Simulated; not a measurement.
## In3Se: equation of state with PBEsol

The system is In3Se.

```
In Se
1.0
     4.80376    0.00000    0.00000
     0.00000    4.80376    0.00000
     0.00000    0.00000    4.80376
In Se
3 1
Direct
  0.50000 0.50000 0.00000
  0.50000 0.00000 0.50000
  0.00000 0.50000 0.50000
  0.00000 0.00000 0.00000
```

The cell comes from a database or a generator and needn't be the stable form of this composition.

```json
{"Program": "unnamed code", "Task": "equation of state", "Functional": "PBEsol", "Potentials or basis": "all-electron LAPW, scalar-relativistic", "Basis error allowed": "0.001 eV/atom", "k mesh": "6 × 6 × 6", "Occupations": "fermi-dirac, width 0.05 eV", "Spin": "no spin polarisation"}
```

```json
{
  "Equilibrium volume": "25.47 Å³/atom (rough: see the caveat)",
  "Bulk modulus": "43 GPa (rough)"
}
```

Energy against volume, from the lowest point:
```tsv
volume (Å³/atom)	energy (meV/atom)
26.050	0.00
26.604	4.54
27.159	11.56
27.713	20.76
28.267	31.85
28.822	44.60
29.376	58.80
```

All runs of the series together: 61 s on 2 threads of Arm Neoverse V2, on a shared host.

Caveat: the minimum lies near or beyond the end of the volumes run.
